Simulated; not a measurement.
# AlF₃H₃P: Born-Oppenheimer dynamics

What does AlF₃H₃P do in its first 25 fs with a Nosé-Hoover thermostat, with the temperature set to 1000 K?

Program: an electronic-structure code, Gaussian basis. Level of theory: r2SCAN/def2-SVP. These are calculated values, not measurements.

**1. The geometry**

The structure was relaxed beforehand with PBE0-D4 in a triple-zeta def2 set.

SMILES `F[P+](F)(F)[AlH3-]`, 8 atoms, charge 0, spin multiplicity 1.

Atoms are counted from 1 here; the program's logs count them from 0.

Bond lengths: F1–P2 1.549 Å, P2–F3 1.549 Å, P2–F4 1.549 Å, P2–Al5 2.508 Å, Al5–H6 1.593 Å, Al5–H7 1.593 Å, Al5–H8 1.593 Å. Angles: F1–P2–F3 99.8°, F1–P2–F4 99.8°, F1–P2–Al5 117.9°, F3–P2–F4 99.8°, F3–P2–Al5 118.0°, F4–P2–Al5 118.0°, P2–Al5–H6 93.9°, P2–Al5–H7 93.9°, P2–Al5–H8 94.0°, H6–Al5–H7 119.5°, H6–Al5–H8 119.6°, H7–Al5–H8 119.5°.

Geometry (Å):

```xyz
8

F     1.4563   -0.5852    1.5693
P     0.6412   -0.7517    0.2627
F     0.0490   -2.1633    0.4994
F     1.7856   -1.1070   -0.7188
Al   -0.9319    1.0917   -0.3822
H    -1.7869    0.9793    0.9578
H     0.2219    2.1856   -0.4881
H    -1.4351    0.3506   -1.7001
```

**2. The run**

Contents of in.yaml:

```yaml
crystal:
  periodic: [false, false, false]
  atoms:
    - {symbol: F, position_ang: [1.456294, -0.585154, 1.569272]}
    - {symbol: P, position_ang: [0.641170, -0.751662, 0.262703]}
    - {symbol: F, position_ang: [0.048984, -2.163267, 0.499443]}
    - {symbol: F, position_ang: [1.785617, -1.107047, -0.718765]}
    - {symbol: Al, position_ang: [-0.931935, 1.091659, -0.382242]}
    - {symbol: H, position_ang: [-1.786860, 0.979314, 0.957779]}
    - {symbol: H, position_ang: [0.221856, 2.185604, -0.488087]}
    - {symbol: H, position_ang: [-1.435136, 0.350553, -1.700104]}
basis:
  gaussian: {orbitals: def2-SVP}
hamiltonian: {xc: {name: r2SCAN}}
md: {timestep: 0.5 fs, n_steps: 50, ensemble: nvt_nose_hoover, temperature: 1000, initial_velocities: maxwell_boltzmann, seed: 978}
```

On the command line:

```console
dft run in.yaml --threads 4 --pin off --events-out ev --progress --plain --max-ram 10444MiB
```

What it wrote, cut to the lines that bear on the results:

```text
Functional definition: r2SCAN
  name "r2SCAN"
  cite "Furness, Kaplan, Ning, Perdew & Sun, J. Phys. Chem. Lett. 11, 8208 (2020) doi:10.1021/acs.jpclett.0c02405"
  cite "Furness, Kaplan, Ning, Perdew & Sun, J. Phys. Chem. Lett. 11, 9248 (2020) doi:10.1021/acs.jpclett.0c03077"
  parent r2scan
[...]
1018 factors; their error is unknown
[...]
mean field -24070.33180331 eV, -884.5683783146 hartree, gradient 2.3e-5 eV, S^2 0.000000; 0 other end points of the search recorded, 0 dependent functions left out
[...]
reference -24070.33181321 eV, -884.5683786787 hartree; 29, 29 occupied and 64, 64 virtual orbitals, 1018 factors
md step     0: t =     0.00 fs  T =  1000.0 K  F+E_penalty+E_count = -24070.33180331 eV  E_kin = 0.775560 eV  conserved = -24069.55624331 eV  (24 SCF iters)
[...]
md step    12: t =     6.00 fs  T =   691.4 K  F+E_penalty+E_count = -24070.09186137 eV  E_kin = 0.536248 eV  conserved = -24069.55574976 eV  (30 SCF iters)
[...]
md step    24: t =    12.00 fs  T =   507.8 K  F+E_penalty+E_count = -24069.94845868 eV  E_kin = 0.393865 eV  conserved = -24069.55570805 eV  (29 SCF iters)
[...]
md step    36: t =    18.00 fs  T =   696.9 K  F+E_penalty+E_count = -24070.09263892 eV  E_kin = 0.540504 eV  conserved = -24069.55583788 eV  (29 SCF iters)
[...]
md step    48: t =    24.00 fs  T =   804.5 K  F+E_penalty+E_count = -24070.17145306 eV  E_kin = 0.623970 eV  conserved = -24069.55608968 eV  (29 SCF iters)
[...]
md step    49: t =    24.50 fs  T =   786.3 K  F+E_penalty+E_count = -24070.15682329 eV  E_kin = 0.609806 eV  conserved = -24069.55607358 eV  (29 SCF iters)
[...]
md step    50: t =    25.00 fs  T =   763.9 K  F+E_penalty+E_count = -24070.13898499 eV  E_kin = 0.592438 eV  conserved = -24069.55604891 eV  (27 SCF iters)
Total energy: -24070.13899481 eV, -884.5612927333 hartree
Atom 0 at     1.451907    -0.461317     1.590655 Å, force    -0.839988    -0.628244    -1.270989 eV/Å
Atom 1 at     0.566421    -0.811979     0.264971 Å, force    -0.831022    -1.230162     2.255654 eV/Å
Atom 2 at     0.170529    -2.403974     0.561875 Å, force     0.593465     2.286000    -0.252711 eV/Å
Atom 3 at     1.686445    -1.047755    -0.770852 Å, force     1.151319    -0.267474    -0.838811 eV/Å
Atom 4 at    -0.866067     1.194834    -0.403130 Å, force    -0.423001    -0.408973    -0.009865 eV/Å
Atom 5 at    -2.061107     0.910412     0.656305 Å, force     0.357714     0.261149    -0.082226 eV/Å
Atom 6 at     0.465650     2.054511    -0.083085 Å, force    -0.230794    -0.133403    -0.013661 eV/Å
Atom 7 at    -1.209913     0.727463    -1.912174 Å, force     0.222307     0.121109     0.212609 eV/Å
Dipole moment:     0.136630    -0.088913     0.007906 e Å
```

Run time: 27 s. Hardware: 4 threads of AMD EPYC 9B45, shared host.

**3. Frames and traces**

Every 4 steps, with energies from the start:

```
time (fs)  T (K)  potential (meV)  conserved (meV)  P2–F4 (Å)
      0.0   1000              0.0             0.00      1.549
      2.0    955             35.4             0.14      1.586
      4.0    831            131.3             0.35      1.622
      6.0    691            239.9             0.49      1.654
      8.0    581            325.6             0.55      1.679
     10.0    520            373.4             0.55      1.696
     12.0    508            383.3             0.53      1.702
     14.0    539            360.1             0.52      1.698
     16.0    606            308.8             0.49      1.684
     18.0    697            239.2             0.40      1.662
     20.0    785            172.5             0.28      1.632
     22.0    830            138.6             0.17      1.597
     24.0    805            160.4             0.15      1.561
```

Positions (Å) and forces (eV/Å) at 25.0 fs:

```xyz
8

F     1.452   -0.461    1.591   -0.840   -0.628   -1.271
P     0.566   -0.812    0.265   -0.831   -1.230    2.256
F     0.171   -2.404    0.562    0.593    2.286   -0.253
F     1.686   -1.048   -0.771    1.151   -0.267   -0.839
Al   -0.866    1.195   -0.403   -0.423   -0.409   -0.010
H    -2.061    0.910    0.656    0.358    0.261   -0.082
H     0.466    2.055   -0.083   -0.231   -0.133   -0.014
H    -1.210    0.727   -1.912    0.222    0.121    0.213
```

**4. Summary of results**

| quantity | value |
| --- | --- |
| length | 50 steps of 0.5 fs |
| temperature, first and last frame | 1000, 764 K |
| temperature, second half | mean 699 K, from 512 to 831 K |
| swing of the potential | 384 meV |
| largest change of the conserved energy | 0.56 meV |
| range of P2–F4 | 1.544 to 1.702 Å |

In words: From 1000 K at the start the temperature swings between 507 and 1000 K: with 8 atoms it has no steady value yet; starting near a minimum, about half of the kinetic energy flows into the potential. The conserved energy moves by 0.56 meV, 0.1 % of the potential's swing, so the step is short enough for this stretch. P2–F4 swings most, by 0.16 Å; no bond breaks. A run of 25 fs gives no averages.
